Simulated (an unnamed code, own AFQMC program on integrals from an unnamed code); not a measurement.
# WH (quartet): quantum Monte Carlo beside coupled cluster at distance W1–H2 = 4.485 Å, def2-TZVP

Aim: compute WH (quartet) with auxiliary-field quantum Monte Carlo on the same integrals as coupled cluster, and set the energies side by side.

Computed with the unnamed code, Gaussian basis, and an in-house AFQMC program on its integrals; all values are calculated. Level: def2-TZVP, frozen cores.

Plan: PBE (unrestricted); r2SCAN (unrestricted); PBE0 (unrestricted); B3LYP (unrestricted); wB97M-V (unrestricted); B2PLYP (unrestricted); CCSD(T) on UHF; CCSDT(Q) on UHF; Phaseless AFQMC, single-determinant trial on UHF; CCSD(T) on ROHF; Phaseless AFQMC, CISD trial on ROHF; Phaseless AFQMC, single-determinant trial on ROHF.

6 further runs of the same task are left out: 2 for a known fault of the program, 4 that didn't finish.

**1. What is computed**

The geometry derives from a PBE0/def2-TZVP stationary point (not a proven minimum). One bond is set to the value named and the two fragments are kept rigid. No spin-orbit coupling is included. Elements past krypton take def2 core potentials.

2 atoms, charge 0, spin multiplicity 4.

Atoms are counted from 1 here; the program's logs count them from 0.

No contacts short enough for the rule that draws bonds.

**2. PBE (unrestricted)**

Input file in.yaml:

```yaml
crystal:
  periodic: [false, false, false]
  atoms:
    - {symbol: W, position_ang: [0.000000, 0.000000, 0.000000]}
    - {symbol: H, position_ang: [0.000000, 0.000000, 4.485000]}
basis:
  gaussian: {orbitals: def2-TZVP}
magnetization: {spin_polarized: true, initial_magnetization: 3}
hamiltonian: {xc: {name: PBE}}
output: {orbitals: {seedname: orbitals}}
```

Launch:

```console
$ dft run in.yaml --threads 1 --pin off --events-out ev --progress --plain --max-ram 1382MiB
```

Log:

```text
Functional definition: PBE
  name "PBE"
  cite "Perdew, Burke & Ernzerhof, Phys. Rev. Lett. 77, 3865 (1996) doi:10.1103/PhysRevLett.77.3865"
  parent pbe
  parameter kappa = 0.804
  parameter beta = 0.06672455060314922
  exchange = pbe_x(kappa = kappa, mu = beta*pi^2/3)
  correlation = pbe_c(beta = beta)
368 factors; their error is unknown
mean field evaluation 1: about -1826.0654 eV, gradient 1.6e1 eV
mean field evaluation 2: about -1796.8634 eV, gradient 5.8e1 eV
mean field evaluation 4: about -1818.8168 eV, gradient 2.5e1 eV
mean field evaluation 8: about -1834.3634 eV, gradient 6.9e0 eV
mean field evaluation 16: about -1835.3904 eV, gradient 1.2e-1 eV
mean field evaluation 32: about -1835.3924 eV, gradient 1.3e-4 eV
mean field evaluation 64: about -1835.3941 eV, gradient 1.4e-2 eV
mean field evaluation 96: about -1835.3857 eV, gradient 1.2e-4 eV
mean field evaluation 128: about -1834.2314 eV, gradient 3.5e0 eV
mean field evaluation 160: about -1826.0654 eV, gradient 1.6e1 eV
mean field evaluation 192: about -1835.2172 eV, gradient 7.7e-7 eV
mean field evaluation 224: about -1835.2189 eV, gradient 9.8e-7 eV
mean field evaluation 256: about -1835.2798 eV, gradient 5.5e-1 eV
mean field evaluation 288: about -1832.9386 eV, gradient 8.8e0 eV
mean field evaluation 320: about -1835.1975 eV, gradient 1.1e0 eV
mean field evaluation 352: about -1835.3927 eV, gradient 2.5e-3 eV
mean field -1835.39243574 eV, -67.4494279397 hartree, gradient 4.5e-6 eV, S^2 5.174515; 18 other end points of the search recorded, 0 dependent functions left out
reference -1835.39246973 eV, -67.4494291890 hartree; 9, 6 occupied and 37, 40 virtual orbitals, 368 factors
Total energy: -1835.39246973 eV, -67.4494291890 hartree
```

Wall time 21 s (1 thread of Arm Neoverse V2, shared host).

From the report: ⟨S²⟩ of the determinant 5.175 (pure quartet: 3.75). The determinant is far from a pure spin state, so its energy mixes those of several spin states (harmless only where they are near-degenerate, as at dissociation).

**3. r2SCAN (unrestricted)**

in.yaml, as its differences from that of step 2:

```diff
@@ -8,3 +8,2 @@
 magnetization: {spin_polarized: true, initial_magnetization: 3}
-hamiltonian: {xc: {name: PBE}}
-output: {orbitals: {seedname: orbitals}}
+hamiltonian: {xc: {name: r2SCAN}}
```

The command is unchanged.

Log, shortened:

```text
Functional definition: r2SCAN
  name "r2SCAN"
  cite "Furness, Kaplan, Ning, Perdew & Sun, J. Phys. Chem. Lett. 11, 8208 (2020) doi:10.1021/acs.jpclett.0c02405"
  cite "Furness, Kaplan, Ning, Perdew & Sun, J. Phys. Chem. Lett. 11, 9248 (2020) doi:10.1021/acs.jpclett.0c03077"
  parent r2scan
[...]
368 factors; their error is unknown
[...]
mean field -1835.62411858 eV, -67.4579421272 hartree, gradient 2.2e-6 eV, S^2 5.374464; 18 other end points of the search recorded, 0 dependent functions left out
reference -1835.62413946 eV, -67.4579428946 hartree; 9, 6 occupied and 37, 40 virtual orbitals, 368 factors
Total energy: -1835.62413946 eV, -67.4579428946 hartree
```

Wall time 38 s (1 thread of Arm Neoverse V2, shared host).

From the report: ⟨S²⟩ of the determinant 5.374 (pure quartet: 3.75). The determinant is far from a pure spin state, so its energy mixes those of several spin states (harmless only where they are near-degenerate, as at dissociation).

**4. PBE0 (unrestricted)**

in.yaml, as its differences from that of step 3:

```diff
@@ -8,2 +8,3 @@
 magnetization: {spin_polarized: true, initial_magnetization: 3}
-hamiltonian: {xc: {name: r2SCAN}}
+hamiltonian: {xc: {name: PBE0}}
+output: {orbitals: {seedname: orbitals}}
```

Launched as before.

Log, shortened:

```text
Functional definition: PBE0
  name "PBE0"
  cite "Adamo & Barone, J. Chem. Phys. 110, 6158 (1999) doi:10.1063/1.478522"
  cite "Perdew, Burke & Ernzerhof, Phys. Rev. Lett. 77, 3865 (1996) doi:10.1103/PhysRevLett.77.3865"
  parent pbe
[...]
444 factors; their error is unknown
[...]
mean field -1834.35199644 eV, -67.4111925007 hartree, gradient 9.3e-6 eV, S^2 5.142147; 17 other end points of the search recorded, 0 dependent functions left out
reference -1834.35202202 eV, -67.4111934409 hartree; 9, 6 occupied and 37, 40 virtual orbitals, 444 factors
Total energy: -1834.35202202 eV, -67.4111934409 hartree
```

It took 23 s on 1 thread of Arm Neoverse V2, shared host.

From the report: ⟨S²⟩ of the determinant 5.142 (pure quartet: 3.75). The determinant is far from a pure spin state, so its energy mixes those of several spin states (harmless only where they are near-degenerate, as at dissociation).

**5. B3LYP (unrestricted)**

in.yaml, as its differences from that of step 4:

```diff
@@ -8,3 +8,2 @@
 magnetization: {spin_polarized: true, initial_magnetization: 3}
-hamiltonian: {xc: {name: PBE0}}
-output: {orbitals: {seedname: orbitals}}
+hamiltonian: {xc: {name: B3LYP}}
```

Launched as before.

Log, shortened:

```text
Functional definition: B3LYP
  name "B3LYP"
  cite "Stephens, Devlin, Chabalowski & Frisch, J. Phys. Chem. 98, 11623 (1994) doi:10.1021/j100096a001"
  cite "Becke, Phys. Rev. A 38, 3098 (1988) doi:10.1103/PhysRevA.38.3098"
  cite "Lee, Yang & Parr, Phys. Rev. B 37, 785 (1988) doi:10.1103/PhysRevB.37.785"
  cite "Vosko, Wilk & Nusair, Can. J. Phys. 58, 1200 (1980) doi:10.1139/p80-159"
[...]
437 factors; their error is unknown
[...]
mean field -1835.35433168 eV, -67.4480276414 hartree, gradient 2.1e-6 eV, S^2 4.933671; 10 other end points of the search recorded, 0 dependent functions left out
reference -1835.35452222 eV, -67.4480346434 hartree; 9, 6 occupied and 37, 40 virtual orbitals, 437 factors
Total energy: -1835.35452222 eV, -67.4480346434 hartree
```

Wall time 13 s (1 thread of Arm Neoverse V2, shared host).

From the report: ⟨S²⟩ of the determinant 4.934 (pure quartet: 3.75). The determinant is far from a pure spin state, so its energy mixes those of several spin states (harmless only where they are near-degenerate, as at dissociation).

**6. wB97M-V (unrestricted)**

in.yaml, as its differences from that of step 5:

```diff
@@ -8,2 +8,3 @@
 magnetization: {spin_polarized: true, initial_magnetization: 3}
-hamiltonian: {xc: {name: B3LYP}}
+hamiltonian: {xc: {name: wB97M-V}}
+output: {orbitals: {seedname: orbitals}}
```

Same command.

Log, shortened:

```text
Functional definition: wB97M-V
  name "wB97M-V"
  cite "Mardirossian & Head-Gordon, J. Chem. Phys. 144, 214110 (2016) doi:10.1063/1.4952647"
  cite "Becke, J. Chem. Phys. 107, 8554 (1997) doi:10.1063/1.475007"
  cite "Vydrov & Van Voorhis, J. Chem. Phys. 133, 244103 (2010) doi:10.1063/1.3521275"
  # Of w^i u^j: cxij and so on, Table III.
[...]
  gx(w, u) = 1 - cx + cx01*u + cx10*w
  gss(w, u) = css00 + css04*u^4 + css10*w + css20*w^2 + css43*w^4*u^3
  gos(w, u) = cos00 + cos10*w + (cos20 + cos21*u)*w^2 + (cos60 + cos61*u)*w^6
[...]
      + integral(e_c_pw_mod_opposite_spin*gos(b97_w_opposite, b97_u_opposite)) + vv10(b, c)
412 factors; their error is unknown
98 factors; integrals over basis functions are off by at most 2.8e-5 eV
[...]
mean field -1832.10437075 eV, -67.3285937800 hartree, gradient 1.5e-6 eV, S^2 4.824603; 14 other end points of the search recorded, 0 dependent functions left out
reference -1832.10441101 eV, -67.3285952597 hartree; 9, 6 occupied and 37, 40 virtual orbitals, 412 factors
Total energy: -1832.10441101 eV, -67.3285952597 hartree
```

Run time: 2 min. Hardware: 1 thread of Arm Neoverse V2, shared host.

From the report: ⟨S²⟩ of the determinant 4.825 (pure quartet: 3.75). The determinant is far from a pure spin state, so its energy mixes those of several spin states (harmless only where they are near-degenerate, as at dissociation).

**7. B2PLYP (unrestricted)**

in.yaml, as its differences from that of step 6:

```diff
@@ -8,3 +8,3 @@
 magnetization: {spin_polarized: true, initial_magnetization: 3}
-hamiltonian: {xc: {name: wB97M-V}}
-output: {orbitals: {seedname: orbitals}}
+hamiltonian: {xc: {name: B2PLYP}}
+correlation: {electrons: outside_noble_gas}
```

The command is unchanged.

Log, shortened:

```text
Functional definition: B2PLYP
  name "B2PLYP"
  cite "Grimme, J. Chem. Phys. 124, 034108 (2006) doi:10.1063/1.2148954"
  cite "Becke, Phys. Rev. A 38, 3098 (1988) doi:10.1103/PhysRevA.38.3098"
  cite "Lee, Yang & Parr, Phys. Rev. B 37, 785 (1988) doi:10.1103/PhysRevB.37.785"
[...]
420 factors; integrals over basis functions are off by at most 3.8e-4 eV
[...]
mean field -1828.40006251 eV, -67.1924629630 hartree, gradient 1.9e-10 eV, S^2 4.931906; 15 other end points of the search recorded, 0 dependent functions left out
4 core orbitals not correlated: weight in the atoms' cores, before any rotation towards them, 1.000 or more for the frozen orbitals, at most 0.000 for the correlated occupied ones
reference -1828.40018419 eV, -67.1924674348 hartree; 5, 2 occupied and 37, 40 virtual orbitals, 420 factors
second order -2.64479059 eV of doubles, -0.00000000 eV of singles
Total energy: -1829.11427765 eV, -67.2187098854 hartree
```

Wall time 39 s (1 thread of Arm Neoverse V2, shared host).

From the report: ⟨S²⟩ of the determinant 4.932 (pure quartet: 3.75). The determinant is far from a pure spin state, so its energy mixes those of several spin states (harmless only where they are near-degenerate, as at dissociation).

**8. CCSD(T) on UHF**

in.yaml, as its differences from that of step 7:

```diff
@@ -8,3 +8,2 @@
 magnetization: {spin_polarized: true, initial_magnetization: 3}
-hamiltonian: {xc: {name: B2PLYP}}
-correlation: {electrons: outside_noble_gas}
+correlation: {method: ccsd_t, electrons: outside_noble_gas, hamiltonian_folder: ham}
```

The command is unchanged.

Log, shortened:

```text
Functional definition: HF
  name "HF"
  cite "Fock, Z. Phys. 61, 126 (1930) doi:10.1007/BF01340294"
  parent pbe
[...]
420 factors; integrals over basis functions are off by at most 3.8e-4 eV
[...]
mean field -1818.26908420 eV, -66.8201563772 hartree, gradient 4.4e-10 eV, S^2 5.017796; 33 other end points of the search recorded, 0 dependent functions left out
determinant -1818.26908420 eV, -66.8201563772 hartree, with singles and doubles -1820.74788532 eV, -66.9112506382 hartree
determinant -1818.26907098 eV, -66.8201558916 hartree, with singles and doubles -1820.74786170 eV, -66.9112497702 hartree
determinant -1818.26231030 eV, -66.8199074412 hartree, with singles and doubles -1820.74365558 eV, -66.9110951980 hartree
determinant -1818.18806815 eV, -66.8171790922 hartree, with singles and doubles -1820.72494688 eV, -66.9104076661 hartree
[...]
determinant -1818.18806815 eV, -66.8171790922 hartree, with singles and doubles -1820.71406671 eV, -66.9100078272 hartree
determinant -1818.18568673 eV, -66.8170915767 hartree, with singles and doubles -1820.71201914 eV, -66.9099325803 hartree
determinant -1818.18539586 eV, -66.8170808876 hartree, with singles and doubles -1820.71181476 eV, -66.9099250698 hartree
determinant -1813.47475266 eV, -66.6439679428 hartree, with singles and doubles -1818.65698073 eV, -66.8344113119 hartree
4 core orbitals not correlated: weight in the atoms' cores, before any rotation towards them, 0.999 or more for the frozen orbitals, at most 0.000 for the correlated occupied ones
reference -1818.26908420 eV, -66.8201563772 hartree; 5, 2 occupied and 37, 40 virtual orbitals, 420 factors
second order -2.05839789 eV of doubles, -0.00000000 eV of singles
cycle   1  -2.47790017 eV  change    1.7e-7 eV  update   7.3e-6
perturbative correction -0.10444676 eV, -0.0038383477 hartree
Total energy: -1820.85143113 eV, -66.9150558765 hartree
```

Wall time 13 s (1 thread of Arm Neoverse V2, shared host).

From the report: ⟨S²⟩ of the determinant 5.018 (pure quartet: 3.75); correlation -2.5823 eV; T1 0.018; largest double amplitude 0.11. The determinant is far from a pure spin state, so its energy mixes those of several spin states (harmless only where they are near-degenerate, as at dissociation).

This run also writes the integrals to the folder ham.

**9. CCSDT(Q) on UHF**

in.yaml, as its differences from that of step 8:

```diff
@@ -8,2 +8,2 @@
 magnetization: {spin_polarized: true, initial_magnetization: 3}
-correlation: {method: ccsd_t, electrons: outside_noble_gas, hamiltonian_folder: ham}
+correlation: {method: ccsdt_q, electrons: outside_noble_gas}
```

Launched as before.

Log, shortened:

```text
Functional definition: HF
  name "HF"
  cite "Fock, Z. Phys. 61, 126 (1930) doi:10.1007/BF01340294"
  parent pbe
[...]
643 factors; integrals over basis functions are off by at most 2.3e-7 eV
[...]
mean field -1818.26908658 eV, -66.8201564648 hartree, gradient 3.8e-10 eV, S^2 5.017794; 34 other end points of the search recorded, 0 dependent functions left out
determinant -1818.26908658 eV, -66.8201564648 hartree, with singles and doubles -1820.74788016 eV, -66.9112504488 hartree
determinant -1818.26231939 eV, -66.8199077750 hartree, with singles and doubles -1820.74362849 eV, -66.9110942025 hartree
determinant -1818.18807099 eV, -66.8171791967 hartree, with singles and doubles -1820.72496516 eV, -66.9104083379 hartree
determinant -1818.18569185 eV, -66.8170917649 hartree, with singles and doubles -1820.72532835 eV, -66.9104216848 hartree
[...]
determinant -1818.18807099 eV, -66.8171791967 hartree, with singles and doubles -1820.71407160 eV, -66.9100080069 hartree
determinant -1818.18569185 eV, -66.8170917649 hartree, with singles and doubles -1820.71202631 eV, -66.9099328441 hartree
determinant -1818.18540102 eV, -66.8170810773 hartree, with singles and doubles -1820.71182167 eV, -66.9099253236 hartree
determinant -1813.47471177 eV, -66.6439664402 hartree, with singles and doubles -1818.65693762 eV, -66.8344097274 hartree
4 core orbitals not correlated: weight in the atoms' cores, before any rotation towards them, 0.999 or more for the frozen orbitals, at most 0.000 for the correlated occupied ones
reference -1818.26908658 eV, -66.8201564648 hartree; 5, 2 occupied and 37, 40 virtual orbitals, 643 factors
second order -2.05840274 eV of doubles, -0.00000000 eV of singles
cycle   1  -2.31553080 eV  change   -2.6e-1 eV  update   6.6e-2
[...]
cycle  20  -2.57960693 eV  change    1.8e-7 eV  update   7.3e-7
perturbative correction -0.01041735 eV, -0.0003828304 hartree
Total energy: -1820.85911085 eV, -66.9153381012 hartree
```

Run time: 52 s. Hardware: 1 thread of Arm Neoverse V2, shared host; peak memory 0.26 GiB.

From the report: ⟨S²⟩ of the determinant 5.018 (pure quartet: 3.75); correlation -2.5900 eV; T1 0.093; largest double amplitude 0.21. The determinant is far from a pure spin state, so its energy mixes those of several spin states (harmless only where they are near-degenerate, as at dissociation).

**10. Phaseless AFQMC, single-determinant trial on UHF**

It reads the integrals that the CCSD(T) run on this determinant wrote.

Launch:

```console
$ afqmc ham --method phaseless --trial hf --walkers 120 --populations 1 --least-time 40 --time-step 0.005 --steps-per-block 20 --equilibration-blocks 160 --max-blocks 600 --target-error 0.0019200000000000003 --factor-cut 1e-05 --start spin_pure --seed 3445 --taylor-order 6
```

Log:

```text
orbitals 42  electrons 5 2  factors 292 of 420
reference energy -66.82015638 Eh
CCSD correlation -0.09106104 Eh in 25 cycles, weight of the determinant in the CISD state 0.9002
energy of the start -66.820963 Eh
 block  time / (1/Eh)  mean weight  energy / Eh
     1     0.100  0.9996  -66.834650
     2     0.200  1.0007  -66.847195
     3     0.300  0.9994  -66.855560
     4     0.400  0.9998  -66.861470
     5     0.500  1.0020  -66.869449
     6     0.600  1.0003  -66.869249
     7     0.700  1.0001  -66.875584
     8     0.800  0.9990  -66.877860
     9     0.900  1.0001  -66.887761
    10     1.000  1.0002  -66.890283
    15     1.500  1.0010  -66.903711
    29     2.900  1.0005  -66.899112
    43     4.300  1.0008  -66.913146
    57     5.700  1.0001  -66.921355
    71     7.100  0.9998  -66.923449
    85     8.500  1.0003  -66.916893
    99     9.900  0.9998  -66.901658
   113    11.300  0.9994  -66.904424
   127    12.700  1.0003  -66.918550
   141    14.100  1.0001  -66.892227
   155    15.500  1.0007  -66.913622
   169    16.900  0.9921  -66.905054
   183    18.300  1.0002  -66.921027
   197    19.700  1.0003  -66.908721
   211    21.100  0.9986  -66.918312
   225    22.500  0.9991  -66.910573
   239    23.900  1.0000  -66.915409
   253    25.300  0.9987  -66.898037
   267    26.700  0.9984  -66.915281
   281    28.100  1.0016  -66.900410
   295    29.500  0.9997  -66.890338
   309    30.900  1.0008  -66.896863
   323    32.300  0.9995  -66.910384
   337    33.700  0.9993  -66.897973
   351    35.100  0.9917  -66.899542
   365    36.500  1.0010  -66.914209
   379    37.900  1.0008  -66.920543
   393    39.300  1.0000  -66.908055
   407    40.700  0.9980  -66.907259
   421    42.100  0.9992  -66.886458
   435    43.500  0.9997  -66.900532
   449    44.900  0.9995  -66.887366
   463    46.300  1.0011  -66.926915
   477    47.700  1.0001  -66.908104
   491    49.100  1.0010  -66.902559
   505    50.500  1.0013  -66.911003
   519    51.900  1.0002  -66.919798
   533    53.300  1.0004  -66.910658
   547    54.700  1.0002  -66.907357
blocks merged  error / Eh  count
     1  0.000501  400
     2  0.000672  200
     4  0.000879  100
     8  0.001123  50
    16  0.001173  25
    32  0.001403  12
energy -66.907861 +/- 0.001173 Eh
```

Energy -1820.6556 ± 0.0319 eV. Caveats: constraint bias not in the error.

**11. CCSD(T) on ROHF**

Input file in.yaml:

```yaml
crystal:
  periodic: [false, false, false]
  atoms:
    - {symbol: W, position_ang: [0.000000, 0.000000, 0.000000]}
    - {symbol: H, position_ang: [0.000000, 0.000000, 4.485000]}
basis:
  gaussian: {orbitals: def2-TZVP}
magnetization: {spin_polarized: false, initial_magnetization: 3}
correlation: {method: ccsd_t, electrons: outside_noble_gas, hamiltonian_folder: ham}
```

Launch:

```console
$ dft run in.yaml --threads 1 --pin off --events-out ev --progress --plain --max-ram 1382MiB
```

Log, shortened:

```text
Functional definition: HF
  name "HF"
  cite "Fock, Z. Phys. 61, 126 (1930) doi:10.1007/BF01340294"
  parent pbe
[...]
420 factors; integrals over basis functions are off by at most 3.8e-4 eV
[...]
mean field -1815.91770035 eV, -66.7337446146 hartree, gradient 2.2e-10 eV, S^2 3.750000; 67 other end points of the search recorded, 0 dependent functions left out
[...]
determinant -1815.91770035 eV, -66.7337446146 hartree, with singles and doubles -1818.94243456 eV, -66.8449015466 hartree
determinant -1815.91697847 eV, -66.7337180862 hartree, with singles and doubles -1818.94157616 eV, -66.8448700011 hartree
determinant -1815.91687746 eV, -66.7337143738 hartree, with singles and doubles -1818.94140781 eV, -66.8448638141 hartree
determinant -1815.91651554 eV, -66.7337010738 hartree, with singles and doubles -1818.94063576 eV, -66.8448354420 hartree
[...]
determinant -1815.32403172 eV, -66.7119276948 hartree, with singles and doubles -1818.58781181 eV, -66.8318694008 hartree
determinant -1813.33382920 eV, -66.6387891013 hartree, with singles and doubles -1820.58165960 eV, -66.9051419557 hartree
unrestricted determinant -1818.26908420 eV, -66.8201563772 hartree, S^2 5.0178
4 core orbitals not correlated: weight in the atoms' cores, before any rotation towards them, 1.000 or more for the frozen orbitals, at most 0.000 for the correlated occupied ones
reference -1813.33382920 eV, -66.6387891013 hartree; 5, 2 occupied and 37, 40 virtual orbitals, 420 factors
second order -3.72015085 eV of doubles, -0.06238218 eV of singles
cycle   1  -7.24783083 eV  change   -4.3e-7 eV  update   2.5e-6
cycle   2  -7.24782952 eV  change    1.3e-6 eV  update   2.2e-6
perturbative correction -0.17447655 eV, -0.0064118950 hartree
WARN: the results are in doubt because among natural orbitals full CI differs from the method by +0.136 eV
Total energy: -1820.75613528 eV, -66.9115538186 hartree
In doubt: among natural orbitals full CI differs from the method by +0.136 eV
```

Wall time 73 s (1 thread of Arm Neoverse V2, shared host).

From the report: correlation -7.4223 eV; T1 0.516; largest double amplitude 0.14. Mind the lines of doubt at the end of the log.

This run also writes the integrals to the folder ham.

(Continued in part 2 of 2.)
